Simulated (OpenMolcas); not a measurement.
# Os²⁺: CASSCF and CASPT2 terms and fine-structure levels, part 3 of 3

Aim: the low terms and levels of Os²⁺, with their order and spacing, then second-order correlation under several settings.

OpenMolcas 26.06; ANO-RCC-VQZP, DKH2, active space 6 electrons in 6 orbitals (5d 6s), orbitals: ground spin, each parity. The steps go on from the part before.

## Step 9: CASPT2: IPEA 0, imaginary shift 0.1 (closed shells correlated: 5s 5p), extended multistate

Input file a.inp:

```
>>> COPY JOB001 $Project.JobIph
&CASPT2
XMultistate=30 1 2 3 4 5 6 7 8 9 10 11 12 13 14 15 16 17 18 19 20 21 22
23 24 25 26 27 28 29 30
Frozen=14 16
IPEA=0.0
Imaginary=0.1
MaxIter=60
WThr=0.0 0.3 0.05
PrWF=0.5
NoMix
>>> COPY JOB002 $Project.JobIph
&CASPT2
Multistate=1 1
Frozen=14 16
IPEA=0.0
Imaginary=0.1
MaxIter=60
WThr=0.0 0.3 0.05
PrWF=0.5
NoMix
>>> COPY JOB003 $Project.JobIph
&CASPT2
XMultistate=107 1 2 3 4 5 6 7 8 9 10 11 12 13 14 15 16 17 18 19 20 21
22 23 24 25 26 27 28 29 30 31 32 33 34 35 36 37 38 39 40 41 42 43 44 45
46 47 48 49 50 51 52 53 54 55 56 57 58 59 60 61 62 63 64 65 66 67 68 69
70 71 72 73 74 75 76 77 78 79 80 81 82 83 84 85 86 87 88 89 90 91 92 93
94 95 96 97 98 99 100 101 102 103 104 105 106 107
Frozen=14 16
IPEA=0.0
Imaginary=0.1
MaxIter=60
WThr=0.0 0.3 0.05
PrWF=0.5
NoMix
>>> COPY JOB004 $Project.JobIph
&CASPT2
XMultistate=62 1 2 3 4 5 6 7 8 9 10 11 12 13 14 15 16 17 18 19 20 21 22
23 24 25 26 27 28 29 30 31 32 33 34 35 36 37 38 39 40 41 42 43 44 45 46
47 48 49 50 51 52 53 54 55 56 57 58 59 60 61 62
Frozen=14 16
IPEA=0.0
Imaginary=0.1
MaxIter=60
WThr=0.0 0.3 0.05
PrWF=0.5
NoMix
```

The run is started by

```console
$ OMP_NUM_THREADS=1 MOLCAS_MEM=1689 MOLCAS_PROJECT=a pymolcas a.inp > a.log
```

The log of the run:

```text
Orbital specifications:
      -----------------------

      Symmetry species                           1   2
                                                ag  au
      Frozen orbitals                           14  16
      Inactive orbitals                          1   3
      Active orbitals                            6   0
      Secondary orbitals                        45  55
      Deleted orbitals                           0   0
      Number of basis functions                 66  74
Type of calculation                        XMS-CASPT2
      Fock operator                              state-average
      IPEA shift                                 0.00
      Real shift                                 0.00
      Imaginary shift                            0.10
      The input orbitals will be transformed to quasi-canonical
      The input states will be rotated to diagonalize the Fock operator
Reference energy:      -17236.7542557121
      E2 (Non-variational):      -0.4270165897
      Shift correction:          -0.0003074847
      E2 (Variational):          -0.4273240743
      Total energy:          -17237.1815797864
      Residual norm:              0.0000003113
      Reference weight:           0.92221
      Contributions to the CASPT2 correlation energy
      Active & Virtual Only:         -0.1210508200
      One Inactive Excited:          -0.1998596970
      Two Inactive Excited:          -0.1061060726
Reference energy:      -17236.7542557121
      E2 (Non-variational):      -0.4270165925
      Shift correction:          -0.0003074848
      E2 (Variational):          -0.4273240773
      Total energy:          -17237.1815797894
      Residual norm:              0.0000003112
      Reference weight:           0.92221
      Contributions to the CASPT2 correlation energy
      Active & Virtual Only:         -0.1210508227
      One Inactive Excited:          -0.1998596971
      Two Inactive Excited:          -0.1061060726
::    XMS-CASPT2 Root  1     Total energy: -17237.17947506
::    XMS-CASPT2 Root  2     Total energy: -17237.17947376
::    XMS-CASPT2 Root  3     Total energy: -17237.17947376
::    XMS-CASPT2 Root  4     Total energy: -17237.17947372
::    XMS-CASPT2 Root  5     Total energy: -17237.17947372
::    XMS-CASPT2 Root  6     Total energy: -17237.09791269
::    XMS-CASPT2 Root  7     Total energy: -17237.06944682
::    XMS-CASPT2 Root  8     Total energy: -17237.06942551
::    XMS-CASPT2 Root  9     Total energy: -17237.06942375
::    XMS-CASPT2 Root 10     Total energy: -17237.06940567
::    XMS-CASPT2 Root 11     Total energy: -17237.06940467
::    XMS-CASPT2 Root 12     Total energy: -17237.06939489
::    XMS-CASPT2 Root 13     Total energy: -17237.06939475
::    XMS-CASPT2 Root 14     Total energy: -17237.06939395
::    XMS-CASPT2 Root 15     Total energy: -17237.06939348
::    XMS-CASPT2 Root 16     Total energy: -17237.05263072
::    XMS-CASPT2 Root 17     Total energy: -17237.05262908
::    XMS-CASPT2 Root 18     Total energy: -17237.05262059
::    XMS-CASPT2 Root 19     Total energy: -17237.04899258
::    XMS-CASPT2 Root 20     Total energy: -17237.04899241
::    XMS-CASPT2 Root 21     Total energy: -17237.04899181
::    XMS-CASPT2 Root 22     Total energy: -17237.04899162
::    XMS-CASPT2 Root 23     Total energy: -17237.04899016
::    XMS-CASPT2 Root 24     Total energy: -17237.00705635
::    XMS-CASPT2 Root 25     Total energy: -17237.00705621
::    XMS-CASPT2 Root 26     Total energy: -17237.00705429
::    XMS-CASPT2 Root 27     Total energy: -17237.00705343
::    XMS-CASPT2 Root 28     Total energy: -17237.00704678
::    XMS-CASPT2 Root 29     Total energy: -17237.00704634
::    XMS-CASPT2 Root 30     Total energy: -17237.00701673
Orbital specifications:
      -----------------------

      Symmetry species                           1   2
                                                ag  au
      Frozen orbitals                           14  16
      Inactive orbitals                          1   3
      Active orbitals                            6   0
      Secondary orbitals                        45  55
      Deleted orbitals                           0   0
      Number of basis functions                 66  74
Type of calculation                        SS-CASPT2
      Fock operator                              state-specific
      IPEA shift                                 0.00
      Real shift                                 0.00
      Imaginary shift                            0.10
      The input orbitals will be transformed to quasi-canonical
Reference energy:      -17236.7816050529
      E2 (Non-variational):      -0.3986142794
      Shift correction:          -0.0002343669
      E2 (Variational):          -0.3988486462
      Total energy:          -17237.1804536991
      Residual norm:              0.0000003451
      Reference weight:           0.92822
      Contributions to the CASPT2 correlation energy
      Active & Virtual Only:         -0.0858907498
      One Inactive Excited:          -0.1983811273
      Two Inactive Excited:          -0.1143424023
::    CASPT2 Root  1     Total energy: -17237.18045370
Orbital specifications:
      -----------------------

      Symmetry species                           1   2
                                                ag  au
      Frozen orbitals                           14  16
      Inactive orbitals                          1   3
      Active orbitals                            6   0
      Secondary orbitals                        45  55
      Deleted orbitals                           0   0
      Number of basis functions                 66  74
Type of calculation                        XMS-CASPT2
      Fock operator                              state-average
      IPEA shift                                 0.00
      Real shift                                 0.00
      Imaginary shift                            0.10
      The input orbitals will be transformed to quasi-canonical
      The input states will be rotated to diagonalize the Fock operator
Reference energy:      -17236.6725059111
      E2 (Non-variational):      -0.4371392695
      Shift correction:          -0.0003384143
      E2 (Variational):          -0.4374776838
      Total energy:          -17237.1099835948
      Residual norm:              0.0000007452
      Reference weight:           0.91886
      Contributions to the CASPT2 correlation energy
      Active & Virtual Only:         -0.1281981277
      One Inactive Excited:          -0.2058154777
      Two Inactive Excited:          -0.1031256641
Reference energy:      -17236.6725059111
      E2 (Non-variational):      -0.4371398157
      Shift correction:          -0.0003384372
      E2 (Variational):          -0.4374782529
      Total energy:          -17237.1099841639
      Residual norm:              0.0000007544
      Reference weight:           0.91886
      Contributions to the CASPT2 correlation energy
      Active & Virtual Only:         -0.1281985928
      One Inactive Excited:          -0.2058154791
      Two Inactive Excited:          -0.1031257438
::    XMS-CASPT2 Root  1     Total energy: -17237.10992760
::    XMS-CASPT2 Root  2     Total energy: -17237.10992746
::    XMS-CASPT2 Root  3     Total energy: -17237.10992724
::    XMS-CASPT2 Root  4     Total energy: -17237.10977860
::    XMS-CASPT2 Root  5     Total energy: -17237.10977746
::    XMS-CASPT2 Root  6     Total energy: -17237.10977325
::    XMS-CASPT2 Root  7     Total energy: -17237.10977249
::    XMS-CASPT2 Root  8     Total energy: -17237.10977157
::    XMS-CASPT2 Root  9     Total energy: -17237.10976981
::    XMS-CASPT2 Root 10     Total energy: -17237.10976781
::    XMS-CASPT2 Root 11     Total energy: -17237.10976703
::    XMS-CASPT2 Root 12     Total energy: -17237.10976595
::    XMS-CASPT2 Root 13     Total energy: -17237.10976323
::    XMS-CASPT2 Root 14     Total energy: -17237.10975963
::    XMS-CASPT2 Root 15     Total energy: -17237.10943505
::    XMS-CASPT2 Root 16     Total energy: -17237.10940746
::    XMS-CASPT2 Root 17     Total energy: -17237.10938458
::    XMS-CASPT2 Root 18     Total energy: -17237.10937761
::    XMS-CASPT2 Root 19     Total energy: -17237.10936287
::    XMS-CASPT2 Root 20     Total energy: -17237.10934612
::    XMS-CASPT2 Root 21     Total energy: -17237.10932869
::    XMS-CASPT2 Root 22     Total energy: -17237.10729081
::    XMS-CASPT2 Root 23     Total energy: -17237.10728903
::    XMS-CASPT2 Root 24     Total energy: -17237.10728214
::    XMS-CASPT2 Root 25     Total energy: -17237.10728026
::    XMS-CASPT2 Root 26     Total energy: -17237.10727892
::    XMS-CASPT2 Root 27     Total energy: -17237.10727734
::    XMS-CASPT2 Root 28     Total energy: -17237.10727468
::    XMS-CASPT2 Root 29     Total energy: -17237.10727238
::    XMS-CASPT2 Root 30     Total energy: -17237.10726788
Orbital specifications:
      -----------------------

      Symmetry species                           1   2
                                                ag  au
      Frozen orbitals                           14  16
      Inactive orbitals                          1   3
      Active orbitals                            6   0
      Secondary orbitals                        45  55
      Deleted orbitals                           0   0
      Number of basis functions                 66  74
Type of calculation                        XMS-CASPT2
      Fock operator                              state-average
      IPEA shift                                 0.00
      Real shift                                 0.00
      Imaginary shift                            0.10
      The input orbitals will be transformed to quasi-canonical
      The input states will be rotated to diagonalize the Fock operator
Reference energy:      -17236.6494066739
      E2 (Non-variational):      -0.4421022180
      Shift correction:          -0.0004337600
      E2 (Variational):          -0.4425359781
      Total energy:          -17237.0919426520
      Residual norm:              0.0000004930
      Reference weight:           0.91285
      Contributions to the CASPT2 correlation energy
      Active & Virtual Only:         -0.1387339977
      One Inactive Excited:          -0.1857384914
      Two Inactive Excited:          -0.1176297289
Reference energy:      -17236.6449331834
      E2 (Non-variational):      -0.4423846234
      Shift correction:          -0.0003925002
      E2 (Variational):          -0.4427771235
      Total energy:          -17237.0877103069
      Residual norm:              0.0000002455
      Reference weight:           0.91524
      Contributions to the CASPT2 correlation energy
      Active & Virtual Only:         -0.1392104849
      One Inactive Excited:          -0.1909737451
      Two Inactive Excited:          -0.1122003934
::    XMS-CASPT2 Root  1     Total energy: -17237.09194275
::    XMS-CASPT2 Root  2     Total energy: -17237.08568596
::    XMS-CASPT2 Root  3     Total energy: -17237.08564029
::    XMS-CASPT2 Root  4     Total energy: -17237.08562789
::    XMS-CASPT2 Root  5     Total energy: -17237.08561868
::    XMS-CASPT2 Root  6     Total energy: -17237.08561079
::    XMS-CASPT2 Root  7     Total energy: -17237.08559006
::    XMS-CASPT2 Root  8     Total energy: -17237.08557472
::    XMS-CASPT2 Root  9     Total energy: -17237.08556281
::    XMS-CASPT2 Root 10     Total energy: -17237.08552644
::    XMS-CASPT2 Root 11     Total energy: -17237.07700023
::    XMS-CASPT2 Root 12     Total energy: -17237.07699856
::    XMS-CASPT2 Root 13     Total energy: -17237.07698514
::    XMS-CASPT2 Root 14     Total energy: -17237.07698317
::    XMS-CASPT2 Root 15     Total energy: -17237.07697754
::    XMS-CASPT2 Root 16     Total energy: -17237.07697290
::    XMS-CASPT2 Root 17     Total energy: -17237.07697086
::    XMS-CASPT2 Root 18     Total energy: -17237.07696037
::    XMS-CASPT2 Root 19     Total energy: -17237.07696023
::    XMS-CASPT2 Root 20     Total energy: -17237.07695737
::    XMS-CASPT2 Root 21     Total energy: -17237.07695302
::    XMS-CASPT2 Root 22     Total energy: -17237.07694598
::    XMS-CASPT2 Root 23     Total energy: -17237.07693239
::    XMS-CASPT2 Root 24     Total energy: -17237.05572649
::    XMS-CASPT2 Root 25     Total energy: -17237.05572509
::    XMS-CASPT2 Root 26     Total energy: -17237.05571914
::    XMS-CASPT2 Root 27     Total energy: -17237.05571832
::    XMS-CASPT2 Root 28     Total energy: -17237.05570783
::    XMS-CASPT2 Root 29     Total energy: -17237.05473220
::    XMS-CASPT2 Root 30     Total energy: -17237.05468954
```

This run: 3.5 min of run time, 1 thread of Arm Neoverse V2, shared host.

XMS-CASPT2: lowest energy less the reference's lowest, -0.3988 hartree; reference weights 0.902 to 0.928.

Spin-free terms, from the roots grouped by L:

```
configuration   term  E (cm⁻¹)  spread (cm-1)
       5d⁵ 6s     ⁷S       0.0              0
          5d⁶     ⁵D       215              0
          5d⁶  ³P(1)     15480              0
          5d⁶     ³H     15510              4
          5d⁶     ³F     15600             23
          5d⁶     ³G     16060              5
          5d⁶     ³D     17140              1
       5d⁵ 6s     ⁵S     18120              0
          5d⁶     ¹S     19430              0
          5d⁶  ¹G(1)     20820             35
          5d⁶     ¹I     22710             15
       5d⁵ 6s     ⁵G     24370             12
          5d⁶     ¹D     27380              4
          5d⁶     ¹F     27620             51
       5d⁵ 6s     ⁵P     28050              2
       5d⁵ 6s     ⁵D     28850              1
          5d⁶  ³P(2)     32140              0
       5d⁵ 6s  ³F(1)     32590             10
       5d⁵ 6s  ³G(1)     37030              9
       5d⁵ 6s     ³I     37120              9
       5d⁵ 6s     ⁵F     38060              9
          5d⁶  ¹G(2)     38290             25
       5d⁵ 6s  ³D(1)     40540              7
       5d⁵ 6s     ³P     40970              0
       5d⁵ 6s  ³D(2)     42620              2
       5d⁵ 6s  ³F(2)     42920              6
       5d⁵ 6s     ¹I     43000              9
       5d⁵ 6s  ³G(2)     43890              5
       5d⁵ 6s     ³H     44190              3
       5d⁵ 6s     ¹D     45240              2
```

Levels with spin-orbit coupling, from the RASSI matrix with the averaged CASPT2 term energies on its diagonal:

| Configuration | Term | J | E (cm⁻¹) | g | Leading % |
| --- | --- | --- | --- | --- | --- |
| 5d⁶ | ⁵D | 4 | 0.0 | 1.459 | 85 |
| 5d⁵ 6s | ⁷S | 3 | 3530 | 1.928 | 83 |
| 5d⁶ | ⁵D | 2 | 4510 | 1.458 | 67 |
| 5d⁶ | ⁵D | 3 | 4750 | 1.521 | 85 |
| 5d⁶ | ⁵D | 1 | 7040 | 1.464 | 83 |
| 5d⁶ | ⁵D | 0 | 7360 |  | 79 |
| 5d⁶ | ³G | 4 | 13440 | 1.071 | 25 |
| 5d⁶ | ³P(1) | 2 | 16250 | 1.440 | 41 |
| 5d⁶ | ³G | 5 | 16790 | 1.134 | 59 |
| 5d⁶ | ³H | 6 | 17940 | 1.144 | 86 |
| 5d⁶ | ³F | 3 | 18230 | 1.026 | 41 |
| 5d⁶ | ³F | 2 | 19740 | 0.883 | 69 |
| 5d⁶ | ¹S | 0 | 20310 |  | 67 |
| 5d⁶ | ³D | 1 | 21140 | 0.693 | 80 |
| 5d⁵ 6s | ⁵S | 2 | 21140 | 1.675 | 54 |
| 5d⁶ | ³D | 2 | 22710 | 1.219 | 52 |
| 5d⁶ | ³D | 3 | 22870 | 1.243 | 54 |
| 5d⁶ | ³H | 4 | 23210 | 1.012 | 55 |
| 5d⁶ | ³G | 4 | 24260 | 1.066 | 65 |
| 5d⁶ | ³H | 5 | 25180 | 1.102 | 59 |
| 5d⁶ | ³G | 3 | 25920 | 0.918 | 50 |
| 5d⁵ 6s | ⁵G | 2 | 26750 | 0.588 | 64 |
| 5d⁵ 6s | ⁵G | 3 | 26960 | 1.140 | 46 |
| 5d⁵ 6s | ⁵G | 4 | 27840 | 1.202 | 72 |

## Step 10: Levels by method

A. CASSCF
B. SS-CASPT2, IPEA 0.25, imaginary shift 0.1 (closed shells correlated: 5s 5p)
C. XMS-CASPT2, IPEA 0, imaginary shift 0.1 (closed shells correlated: 5s 5p)

Energies in cm⁻¹ above each method's lowest level.

```
        level      A      B      C
   5d⁵ 6s ⁷S₃    0.0   2470   3530
      5d⁶ ⁵D₄   2259    0.0    0.0
      5d⁶ ⁵D₃   6667   4670   4750
      5d⁶ ⁵D₂   7176   4400   4510
      5d⁶ ⁵D₁   9254   6930   7040
      5d⁶ ⁵D₀   9709   7220   7360
      5d⁶ ³G₅  21584  16720  16790
      5d⁶ ³H₆  22494  17700  17940
      5d⁶ ¹S₀  25152  19910  20310
      5d⁶ ³D₁  26473  21080  21140
      5d⁶ ³H₄  27602  22920  23210
   5d⁵ 6s ⁵G₆  29443  27620  28310
   5d⁶ ³P₁(1)  34403  28740  29100
   5d⁵ 6s ⁵D₄  35633  32550  33170
      5d⁶ ¹I₆  35743  30070  30550
   5d⁵ 6s ⁵D₀  36946  33680  34160
   5d⁶ ¹G₄(1)  37404  31760  31970
      5d⁶ ¹F₃  38952  32040  31820
5d⁵ 6s ³F₄(1)  44253  38590  38270
   5d⁵ 6s ³I₆  44309  41020  40990
   5d⁵ 6s ³I₇  46290  43170  43160
```

## Step 11: Summary of results

What follows sums up all 3 parts.

| quantity | value |
| --- | --- |
| method | SS-CASPT2, IPEA 0.25, imaginary shift 0.1 (closed shells correlated: 5s 5p) |
| lowest level | 5d⁶ ⁵D₄, 85 % of that term, g = 1.459 |
| ground level listed by NIST | 5D4 |
| first excited level | 5d⁵ 6s ⁷S₃ at 2470 cm⁻¹ |
| spin-orbit lowering of the lowest level | 4909 cm⁻¹ |
| strongest of the lines computed, by gA (one parity, so forbidden lines), at CASSCF energies | 5d⁵ 6s ⁵P₃ → 5d⁵ 6s ⁷S₃, 316.7 nm, A = 2.72e+01 s⁻¹ |

Cost and accuracy by method:

```
                                              method  time of its own steps  time with the reference  mean absolute difference from method B (cm-1)
                                           A. CASSCF                1.7 min                  1.7 min                                           4000
B. SS-CASPT2, IPEA 0.25, imaginary shift 0.1, +5s 5p                3.8 min                  5.6 min                                              0
  C. XMS-CASPT2, IPEA 0, imaginary shift 0.1, +5s 5p                3.5 min                  5.2 min                                            290
```

Times are of one thread on a shared host.

The multiplet ⁵D is irregular, with J out of order. Only the configurations of the active space and the roots asked for are present. The septets, triplets, singlets rest on orbitals optimised for another spin in at least one step, which raises them against the optimised states. Not all states of the active space went into the spin-orbit step. CASPT2 does not keep the components of a term degenerate, and the means are used. Configurations with different d counts are hard to place against each other, and can be off by thousands to tens of thousands of cm-1. Only valence configurations of the active space appear, up to the ionisation limit; * or ° marks odd parity.
